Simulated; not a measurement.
# SnO2: a line through a two-coordinate scan, part 2 of 2

Aim: follow the energy of SnO₂ (I4/m, No. 87; 12 atoms in the cell) along one coordinate, lattice constant a (and b), with the other held at lattice constant c = 3.034 Å.

DFT PBE, scalar-relativistic, plane waves, PAW.

## Step 8: The run at (11.185 Å, 3.034 Å)

The input, input.yaml:

```yaml
crystal:
  lattice:
    - [-5.5925, 5.5925, 1.51725]
    - [5.5925, -5.5925, 1.51725]
    - [5.5925, 5.5925, -1.51725]
  atoms:
    - { symbol: Sn, position: [0.3494020669, 0.1660259167, 0.5154279836] }
    - { symbol: Sn, position: [0.8339740833, 0.3494020669, 0.1833761502] }
    - { symbol: Sn, position: [0.1660259167, 0.6505979331, 0.8166238498] }
    - { symbol: Sn, position: [0.6505979331, 0.8339740833, 0.4845720164] }
    - { symbol: O, position: [0.1604917127, 0.4587329145, 0.6192246272] }
    - { symbol: O, position: [0.5412670855, 0.1604917127, 0.7017587982] }
    - { symbol: O, position: [0.4587329145, 0.8395082873, 0.2982412019] }
    - { symbol: O, position: [0.8395082873, 0.5412670855, 0.3807753728] }
    - { symbol: O, position: [0.843731647, 0.7902137866, 0.6339454336] }
    - { symbol: O, position: [0.2097862134, 0.843731647, 0.0535178604] }
    - { symbol: O, position: [0.156268353, 0.2097862134, 0.3660545664] }
    - { symbol: O, position: [0.7902137866, 0.156268353, 0.9464821396] }
basis:
  ecutwfc: 520.0
kpoints:
  mp_grid: { grid: [10, 10, 10] }
hamiltonian:
  xc: pbe
  pseudopotentials: { kind: paw, paw: { folder: soft_1 } }
scf:
  occupations: { method: gaussian, width: 0.05 }
output:
  forces: true
  stress: true
  eigenvalues: true
  write_density: true
  write_potential: true
  elf: true
  volumetric_format: npy
```

The run is started by

```console
$ dft run input.yaml --threads 4 --pin off --max-ram 8192MiB --backend cpu --events-out ev --progress --plain --runs-dir out
```

Standard output:

```text
Warning: RAYON_NUM_THREADS=4 ignored (pool sized by the plan → 4); use --threads N
basis.fft_grid_basis auto: the FFT boxes are laid along the combinations [[1, 1, 0], [0, 1, 0], [0, 0, 1]] of the cell's own vectors, 3.034, 8.053 and 8.053 Å long. The dense box has 24×60×60 points. Along the cell's own vectors, as sized, it would have 60×60×60, 2.50 times as many. Of the 8 symmetry operations that the crystal satisfies within crystal.symmetry.tolerance (time reversal apart; of a slab, those that keep its plane) the dense box along the cell's own vectors carries 8, and the one as laid loses 6 of those. basis.fft_grid_basis: typed keeps the cell's own vectors: state it where this run's energies or levels are differenced outside the engine with another run's, or held beside a run that keeps those vectors. Those combinations have planes normal to reciprocal vector 3, as the cell's own vectors have. Each planar average written beside output.write_density, output.write_potential has a row for each plane of the box: 60. The volumetric files lie along those combinations, not along the cell's own vectors: a cube or XSF file states them, and fields.json those of NumPy files.
Engine: dft, aarch64-unknown-linux-gnu
Pseudopotentials: kind: paw
Pseudopotential: Sn, paw, valence charge 14, recommended cutoff 420 eV (normal), <dir>
Pseudopotential: O, paw, valence charge 6, recommended cutoff 420 eV (normal), <dir>
Functional definition: PBE
  parameter kappa = 0.804
  parameter beta = 0.06672455060314922
  exchange = pbe_x(kappa = kappa, mu = beta*pi^2/3)
  correlation = pbe_c(beta = beta)
Crystal: 12 atoms, lattice volume = 189.814 Å³
Basis set: ecut = 520 eV, 5101 PW (Γ), FFT grids on a1+a2, a2, a3, exchange–correlation on 48×120×120 points (8 copies of the dense FFT grid, shifted against one another)
Bands: 64, of which v1, the nominal top of the filled ones, is band 52 counted from 1 (51 counted from 0)
Symmetry: 8 space group operations
Space group: I4/m (ITA 87), of the structure as read, at distance tolerance 5.7e-5 Å
k-points: 144 of 1000
Non-local potential: Sn, projectors of the file, l = 0: 2, l = 1: 2, l = 2: 2, l = 3: 1
Non-local potential: O, projectors of the file, l = 0: 2, l = 1: 2, l = 2: 1
PAW form: soft (Blöchl's): semilocal exchange-correlation on the pseudo side does not see the compensation charge
PAW one-centre angular grid: Sn, 590 points (default); XC on 64 Gauss nodes
PAW one-centre angular grid: O, 110 points (default); XC on 64 Gauss nodes
Initial density: superposition of atomic densities (chi_scale 0.1, normalization cell, long waves kept (reshape's long-wave potential 0.29 eV rms))
Initial wavefunctions: pseudopotential atomic-orbital guess
Functional: x = pbe(κ = 0.804, μ = 0.2195149727645171), c = pbe(β = 0.06672455060314922)
SCF iter   1: F=—  HF=-28636.349470 eV  |F-HF|=—  |Δ(HF+E_count)|=         —  Δρ=6.29e-2  dr2=6.04e0  ethr=3.10e-3  ⟨swp⟩=6.1  Hψ=39043  notcnv=0  defer=121
preconditioner: auto → Resta (q_TF=auto, 2.468 Å⁻¹)  ε∞=3.0  [insulator: Δε(μ)=2.255 eV  Ē_g=19.498 eV  σ=0.050 eV  W_gap=1.00  n_scr=52 (ndim 8)  ℏωp=27.5 eV  f_vac=0.197  D(μ)=0.00/eV (n_scr^D=0)  ε∞_Penn≈3.0]
SCF iter   2: F=—  HF=-28635.078985 eV  |F-HF|=—  |Δ(HF+E_count)|=    1.27e0  Δρ=3.09e-2  dr2=1.06e0  ethr=3.10e-3  ⟨swp⟩=3.1  Hψ=18844  notcnv=0  defer=1052
SCF iter   3: F=—  HF=-28634.964561 eV  |F-HF|=—  |Δ(HF+E_count)|=   1.14e-1  Δρ=1.06e-2  dr2=2.26e-1  ethr=1.02e-3  ⟨swp⟩=3.1  Hψ=16346  notcnv=0  defer=1052
SCF iter   4: F=—  HF=-28634.946388 eV  |F-HF|=—  |Δ(HF+E_count)|=   1.82e-2  Δρ=2.61e-3  dr2=1.11e-2  ethr=2.18e-4  ⟨swp⟩=2.1  Hψ=12829  notcnv=0  defer=1052
SCF iter   5: F=—  HF=-28634.951975 eV  |F-HF|=—  |Δ(HF+E_count)|=   5.59e-3  Δρ=1.41e-3  dr2=3.51e-3  ethr=1.06e-5  ⟨swp⟩=2.3  Hψ=13799  notcnv=0  defer=1052
SCF iter   6: F=—  HF=-28634.952218 eV  |F-HF|=—  |Δ(HF+E_count)|=   2.44e-4  Δρ=5.93e-4  dr2=7.10e-4  ethr=3.37e-6  ⟨swp⟩=2.0  Hψ=12073  notcnv=0  defer=1052
SCF iter   7: F=—  HF=-28634.952281 eV  |F-HF|=—  |Δ(HF+E_count)|=   6.28e-5  Δρ=1.29e-4  dr2=5.89e-5  ethr=6.83e-7  ⟨swp⟩=2.0  Hψ=12538  notcnv=0  defer=1055
SCF iter   8: F=—  HF=-28634.952117 eV  |F-HF|=—  |Δ(HF+E_count)|=   1.65e-4  Δρ=2.48e-5  dr2=3.46e-6  ethr=5.67e-8  ⟨swp⟩=2.2  Hψ=11793  notcnv=0  defer=1055
SCF iter   9: F=—  HF=-28634.952107 eV  |F-HF|=—  |Δ(HF+E_count)|=   1.00e-5  Δρ=6.12e-6  dr2=1.58e-7  ethr=3.33e-9  ⟨swp⟩=2.6  Hψ=12686  notcnv=0  defer=1055
SCF iter  10: F=-28634.952106 eV  HF=-28634.952106 eV  |F-HF|=2.47e-9  |Δ(HF+E_count)|=   2.62e-7  Δρ=1.46e-6  dr2=5.40e-9  ethr=9.62e-11  ⟨swp⟩=22.3  Hψ=89491  notcnv=0
SCF 1 converged in 10 iterations: F = -28634.952106 eV  dr2 = 5.40e-9
WARN: The output density's exchange-correlation potential varies sharply where the density is thin. Do not read a vacuum level from v_tot or v_xc, or from such a field of the output density. On a cell that repeats whose density bears no net charge and no dipole along the vacuum's axis use v_es (v_loc + v_h of the components); under efield.dipole_correction with no amplitude use v_es + v_field, which holds any external_charges[].barrier, or the levels of the report's work_function block, which leave it out; under a non-zero efield.amplitude the vacuum is tilted and has no level; on a cell that repeats and bears such a dipole with no correction it is tilted too, and efield.dipole_correction with no amplitude gives each side of its ramp a level where efield: is served; in a cell that repeats whose density bears a net charge (total_charge, or a fill off its count) it is curved and has none; of a slab under crystal.periodic whose density bears no net charge use v_es, which has a level on each side, short of where the two are joined; of another it falls or rises all the way out and has none; of a slab beside external_charges read slab_vacuum_level instead, which it has where they leave it neutral. The grid or the basis barely resolves most such structure, and the values can differ between equally converged runs; as a rule a tighter scf.convergence.dr2_threshold does not remove it. Where the density itself ripples (under the LDA too) a higher basis.ecutwfc lessens it. The files hold the spikes' plane waves up to the density's cutoff. Files: v_tot_of_output_density and the like, and their columns of v_z.tsv (output.write_potential); v_xc_of_output_density and the like, and their columns of v_comp_z.tsv (output.write_potential_components). Measured: with its Gaussian average of σ = 0.25 Å subtracted twice, the exchange-correlation potential is over 0.1 eV at 1252 of the grid points where the equally averaged density (valence and model cores) is under 1e-3 e/Å³, and 2.11 eV at the most among them, at an averaged density of 3.1e-4 e/Å³. The input density's (outcome.potential() and, of a run that writes arrays, v_tot and v_xc) is over 0.1 eV, so measured, at 1254 points of its own thin density, 2.09 eV at the most. See output.write_potential in the manual, Limitations
SCF converged after 10 iterations
Free energy (F): -28634.952106 eV
Harris-Foulkes:  -28634.952106 eV  (|F-HF|=2.47e-9)
Internal energy: -28634.952106 eV  (E = F + TS)
E sigma→0 (E₀):  -28634.952106 eV
Fermi energy:    5.819799 eV
--- Per-component energies (eV) ---
  E_band       = -666.518516
  E_kinetic    = 2026.916347
  E_local      = -11631.498230  (includes V_loc(G=0)·N_el)
  E_nonlocal   = 1001.160684
  E_hartree    = 5323.434881
  E_xc         = -1071.150827
  E_vxc        = -1046.779344  (∫ρ·V_xc dr)
  E_paw        = -18796.374211  (= ΣΔE_a)
  E_vpaw       = -1663.187928  (= ΣTr[D̂ρ^β])
  E_aug_tail   = 0.002075  (compensation charges beyond the density's cutoff)
  E_ewald      = -5487.442826
  E_smearing   = -0.000000  (= −TS)
  E_closure    = 0.000000  (closes the sum)
  Σ components = -28634.952106   (vs F -28634.952106, Δ=0.00e0)
--- Forces (eV/Å), atoms counted from 1 ---
  atom   1  Sn    -0.04211906     0.17024259    -0.00000000
  atom   2  Sn     0.17024259     0.04211906     0.00000000
  atom   3  Sn    -0.17024259    -0.04211906     0.00000000
  atom   4  Sn     0.04211906    -0.17024259    -0.00000000
  atom   5  O      0.14242588     0.02173623     0.00000000
  atom   6  O      0.02173623    -0.14242588     0.00000000
  atom   7  O     -0.02173623     0.14242588    -0.00000000
  atom   8  O     -0.14242588    -0.02173623     0.00000000
  atom   9  O     -0.06901545    -0.07298499    -0.00000000
  atom  10  O     -0.07298499     0.06901545     0.00000000
  atom  11  O      0.06901545     0.07298499     0.00000000
  atom  12  O      0.07298499    -0.06901545     0.00000000
  max |Σ_I F_I| component: 4.16e-17 eV/Å
--- Stress (GPa, compression-positive) ---
       -2.969159      -0.000000       0.000000
        0.000000      -2.969159      -0.000000
        0.000000       0.000000      13.903876
  P = ⅓ Tr σ = 2.6552 GPa (26.552 kbar)
--- Band table (eV; the first three rows and the last of 144) ---
  k-point 0: bands = ["-15.6703", "-15.6703", "-15.5388", "-15.2553", "-14.8980", "-14.8812", "-14.8812", "-14.8576", "-14.8499", "-14.8499", "-14.8224", "-14.8102", "-14.8050", "-14.7326", "-14.7273", "-14.7273", "-14.7017", "-14.7017", "-14.6855", "-14.6745", "-13.2699", "-12.5825", "-12.1696", "-12.1696", "-11.9201", "-11.1281", "-10.6840", "-10.6840", "-1.5561", "-1.1877", "-1.1877", "0.5759", "1.3947", "2.1644", "2.1784", "2.1784", "2.6272", "2.6272", "2.8014", "3.0083", "3.4346", "3.5681", "3.5732", "4.1140", "4.1140", "4.2951", "4.2951", "4.4818", "4.5914", "4.6368", "4.6659", "4.6659", "6.8005", "9.6900", "9.6900", "10.0674", "12.1074", "12.1074", "12.5597", "12.8871", "13.8094", "14.7114", "14.8625", "14.8625"]
  k-point 1: bands = ["-15.6773", "-15.6704", "-15.5266", "-15.2595", "-14.8985", "-14.8812", "-14.8805", "-14.8567", "-14.8499", "-14.8499", "-14.8221", "-14.8105", "-14.8051", "-14.7362", "-14.7274", "-14.7272", "-14.7017", "-14.7016", "-14.6852", "-14.6747", "-13.2601", "-12.6069", "-12.1697", "-12.1550", "-11.9054", "-11.1634", "-10.6809", "-10.6633", "-1.6655", "-1.1989", "-1.0465", "0.5892", "1.3772", "1.9981", "2.2084", "2.2959", "2.5972", "2.6272", "2.8434", "3.0304", "3.4331", "3.5597", "3.5662", "4.0781", "4.1174", "4.2933", "4.2951", "4.4866", "4.5687", "4.5898", "4.6665", "4.7173", "6.8635", "9.5326", "9.7122", "10.1897", "12.0894", "12.1042", "12.5723", "12.8758", "13.8039", "14.6475", "14.8468", "14.8843"]
  k-point 2: bands = ["-15.6920", "-15.6708", "-15.4970", "-15.2720", "-14.8995", "-14.8813", "-14.8788", "-14.8541", "-14.8500", "-14.8498", "-14.8213", "-14.8114", "-14.8051", "-14.7461", "-14.7276", "-14.7270", "-14.7016", "-14.7013", "-14.6844", "-14.6755", "-13.2317", "-12.6699", "-12.1699", "-12.1139", "-11.8705", "-11.2491", "-10.6727", "-10.6191", "-1.8294", "-1.2276", "-0.7917", "0.6228", "1.3314", "1.7887", "2.2855", "2.3827", "2.5464", "2.6271", "2.9293", "3.0754", "3.4289", "3.5206", "3.5689", "3.9819", "4.1279", "4.2888", "4.2951", "4.4763", "4.4992", "4.5850", "4.6684", "4.7646", "7.0366", "9.2477", "9.7709", "10.3721", "12.0472", "12.0991", "12.5848", "12.8512", "13.7991", "14.5471", "14.8171", "14.8853"]
  k-point 143: bands = ["-15.7930", "-15.5186", "-15.4071", "-15.4071", "-14.9014", "-14.8746", "-14.8746", "-14.8568", "-14.8436", "-14.8427", "-14.8163", "-14.8163", "-14.8004", "-14.8004", "-14.7357", "-14.7194", "-14.7178", "-14.6870", "-14.6799", "-14.6799", "-12.8174", "-12.8174", "-12.7918", "-11.7013", "-11.6011", "-11.6011", "-10.7920", "-10.4281", "-2.3888", "-0.4817", "-0.4817", "0.0641", "1.6731", "1.6731", "2.2876", "2.3129", "2.6076", "2.9400", "2.9535", "3.1703", "3.1703", "3.4134", "3.4134", "3.8199", "4.0805", "4.0805", "4.2743", "4.2920", "4.5567", "4.5567", "4.6818", "4.8350", "8.6863", "8.6863", "8.7215", "10.9132", "11.9196", "12.3204", "12.6017", "12.6017", "13.8286", "13.9690", "14.9251", "14.9251"]
```

It took 47 s on 4 threads of Arm Neoverse V2, shared host; peak memory 1.7 GiB.

The maps below are laid out on this run's own conventional cell (a, b, c = 11.185, 11.185, 3.034 Å).

Density in a lattice plane of the grid's cell (edges 11.19 and 11.19 Å, at 0.000 of the third edge), which holds Sn and O.

Ten even steps from '0' (0.00 e/Å³) to '9' (12.16 e/Å³):
```
000000000000000000000000
000000001100010000010000
000010028710262000262000
000461015400131000121000
000120000000000000000000
000000000000000000013100
000000000000000000049500
000010000000000000013100
000362000000000000000000
000120000000000000002100
000000000000000000026300
000131000000000000001000
000594000000000000000000
000131000000000000000000
000000000000000000002100
000012100013100451016400
000026200026201782001000
000001000001000110000000
000000000000000000000000
000000000000000000000000
```
Columns run along the first of these edges and rows up along the second, over one cell in 24 and 20 even steps from the bottom left corner. Atoms in the plane (fractional): Sn at (0.17, 0.35), Sn at (0.35, 0.83), Sn at (0.65, 0.17), Sn at (0.83, 0.65), O at (0.46, 0.16), O at (0.16, 0.54), O at (0.84, 0.46), O at (0.54, 0.84), O at (0.79, 0.84), O at (0.84, 0.21), O at (0.21, 0.16), O at (0.16, 0.79).

ELF in the same plane.

Values, 12 rows by 12 columns:
```
0.00 0.20 0.18 0.08 0.19 0.13 0.68 0.61 0.07 0.60 0.78 0.20
0.01 0.78 0.81 0.25 0.00 0.17 0.78 0.72 0.13 0.71 0.81 0.18
0.01 0.60 0.71 0.29 0.19 0.13 0.54 0.52 0.04 0.29 0.25 0.08
0.03 0.07 0.13 0.04 0.03 0.02 0.01 0.01 0.03 0.19 0.00 0.19
0.02 0.61 0.72 0.52 0.01 0.00 0.00 0.00 0.02 0.13 0.17 0.13
0.01 0.68 0.78 0.54 0.01 0.00 0.00 0.00 0.01 0.54 0.78 0.68
0.02 0.13 0.17 0.13 0.02 0.00 0.00 0.00 0.01 0.52 0.72 0.61
0.03 0.19 0.00 0.19 0.03 0.01 0.01 0.02 0.03 0.04 0.13 0.07
0.01 0.08 0.25 0.29 0.04 0.52 0.54 0.13 0.19 0.29 0.71 0.60
0.01 0.18 0.81 0.71 0.13 0.72 0.78 0.17 0.00 0.25 0.81 0.78
0.00 0.20 0.78 0.60 0.07 0.61 0.68 0.13 0.19 0.08 0.18 0.20
0.00 0.00 0.01 0.01 0.03 0.02 0.01 0.02 0.03 0.01 0.01 0.00
```
Columns run along the first of these edges and rows up along the second, over one cell in 12 and 12 even steps from the bottom left corner. Atoms in the plane (fractional): Sn at (0.17, 0.35), Sn at (0.35, 0.83), Sn at (0.65, 0.17), Sn at (0.83, 0.65), O at (0.46, 0.16), O at (0.16, 0.54), O at (0.84, 0.46), O at (0.54, 0.84), O at (0.79, 0.84), O at (0.84, 0.21), O at (0.21, 0.16), O at (0.16, 0.79).

Both are smooth fields of the valence electrons: close to the nuclei they are not physical.

Maxima of ELF outside the ion cores: 0.88 beside O, off the lines to its neighbours, 0.6 Å from O; 0.83 in the shell around O, 0.6 Å from O.

That is 51 meV/atom from the zero.

## Step 9: Grid point (11.563 Å, 3.034 Å)

input.yaml: that of step 8 with these lines changed.

```diff
@@ -2,5 +2,5 @@
   lattice:
-    - [-5.5925, 5.5925, 1.51725]
-    - [5.5925, -5.5925, 1.51725]
-    - [5.5925, 5.5925, -1.51725]
+    - [-5.78165, 5.78165, 1.51725]
+    - [5.78165, -5.78165, 1.51725]
+    - [5.78165, 5.78165, -1.51725]
   atoms:
@@ -31,5 +31 @@
   eigenvalues: true
-  write_density: true
-  write_potential: true
-  elf: true
-  volumetric_format: npy
```

The run is started by

```console
$ dft run input.yaml --threads 4 --pin off --max-ram 8192MiB --backend cpu --events-out ev --progress --plain --runs-dir out
```

Standard output (excerpt; [...] marks lines left out):

```text
Warning: RAYON_NUM_THREADS=4 ignored (pool sized by the plan → 4); use --threads N
[...]
[... 4 set-up lines as earlier in the session ...]
[...]
Crystal: 12 atoms, lattice volume = 202.871 Å³
[...]
  atom   5  O     -0.28517420    -0.01914551     0.00000000
  atom   6  O     -0.01914551     0.28517420     0.00000000
  atom   7  O      0.01914551    -0.28517420     0.00000000
  atom   8  O      0.28517420     0.01914551    -0.00000000
[...]
--- Stress (GPa, compression-positive) ---
      -10.025871      -0.000000       0.000000
        0.000000     -10.025871       0.000000
        0.000000      -0.000000       7.438566
  P = ⅓ Tr σ = -4.2044 GPa (-42.044 kbar)
--- Band table (eV; the first three rows and the last of 144) ---
[...]
```

Wall time 35 s (4 threads of Arm Neoverse V2, shared host); peak memory 1.8 GiB.

Energy on the map's scale: 97 meV/atom.

## Step 10: Changing settings: dr2_threshold 1.0e-08, ecutwfc left out

input.yaml: that of step 9 with these lines changed.

```diff
@@ -18,4 +18,2 @@
     - { symbol: O, position: [0.7902137866, 0.156268353, 0.9464821396] }
-basis:
-  ecutwfc: 520.0
 kpoints:
@@ -27,5 +25,6 @@
   occupations: { method: gaussian, width: 0.05 }
+  convergence: { dr2_threshold: 1.0e-08 }
 output:
   forces: true
+  eigenvalues: true
   stress: true
-  eigenvalues: true
```

The run is started by

```console
$ dft run input.yaml --threads 4 --pin off --max-ram 8192MiB --backend cpu --events-out ev --progress --plain --runs-dir out
```

Standard output (excerpt; [...] marks lines left out):

```text
Warning: output.stress: scf.convergence.dr2_threshold = 1e-8 eV is looser than the 1.2e-9 eV advised for a printed stress (1e-10 eV for each atom of the cell: 12). What an SCF threshold leaves in a stress goes as its square root, and in the free energy as the threshold itself, and one [...]
Warning: RAYON_NUM_THREADS=4 ignored (pool sized by the plan → 4); use --threads N
[...]
[... 4 set-up lines as earlier in the session ...]
[...]
  atom   2  Sn     0.11984841     0.00957584     0.00000000
  atom   3  Sn    -0.11984841    -0.00957584     0.00000000
  atom   4  Sn     0.00957584    -0.11984841    -0.00000000
  atom   5  O     -0.28485719    -0.01945385     0.00000000
  atom   6  O     -0.01945385     0.28485719     0.00000000
  atom   7  O      0.01945385    -0.28485719     0.00000000
  atom   8  O      0.28485719     0.01945385     0.00000000
[...]
--- Stress (GPa, compression-positive) ---
      -10.028006      -0.000000       0.000000
        0.000000     -10.028006      -0.000000
        0.000000       0.000000       7.435840
  P = ⅓ Tr σ = -4.2067 GPa (-42.067 kbar)
--- Band table (eV; the first three rows and the last of 144) ---
[...]
```

Run time: 28 s. Hardware: 4 threads of Arm Neoverse V2, shared host; peak memory 1.4 GiB.

| run | ending | energy change | pressure (GPa) | gap (eV) | force (eV/Å) | cycles | time |
| --- | --- | --- | --- | --- | --- | --- | --- |
| step 9 | converged | 0 | -4.2 | 1.57 | 0.85 | 10 | 35 s |
| variant | converged | +2.1 meV/atom | -4.2 | 1.57 | 0.85 | 10 | 28 s |

Changing the convergence setting and cutoff moves the energy by +2.1 meV/atom.

## Step 11: The line in numbers

What follows sums up all 2 parts.

```
lattice constant a (and b) (Å)  step  energy (meV/atom)  slope (meV/atom per Å)  pressure (GPa)  band gap on the k-mesh (eV)  largest force on an atom (eV/Å)
                        10.050     3                342                    −667            45.7                         3.60                             3.25
                        10.429     4                151                    −357            26.3                         3.00                             1.90
                        10.807     6                 63                    −123            12.5                         2.44                             0.81
                        11.185     8                 51                      52             2.7                         1.96                             0.17
                        11.563     9                 97                     183            −4.2                         1.57                             0.85
```

Energies count from the relaxed crystal. Slopes come from the forces (and the stress, where the cell changes), not from differences of energies.

| run | outcome |
| --- | --- |
| step 5, run with ecutwfc 700 eV, occupations.method fermi_dirac, occupations.width 0.1 (against step 4) | -0.7 meV/atom |
| step 7, run with symmetry.detect false, ecutwfc 33.1 Ry (against step 6) | +0.4 meV/atom |
| step 10, run with dr2_threshold 1.0e-08, ecutwfc left out (against step 9) | +2.1 meV/atom |

The lowest point of the line is at 11.185 Å, 51 meV/atom from the zero. Energies and slopes round the minimum, fitted together, put the minimum at 11.0602 Å, with a curvature of about 440 meV/atom per Å². The highest point computed, at 10.050 Å, lies 291 meV/atom above the lowest. This is one cut through a surface in two coordinates; the map's lowest point lies off it.

These are semilocal Kohn-Sham gaps, which aren't the measured quantity. Such gaps usually fall short of the measured ones. Spin-orbit coupling is left out, though the cell holds Sn; it can move the gap.
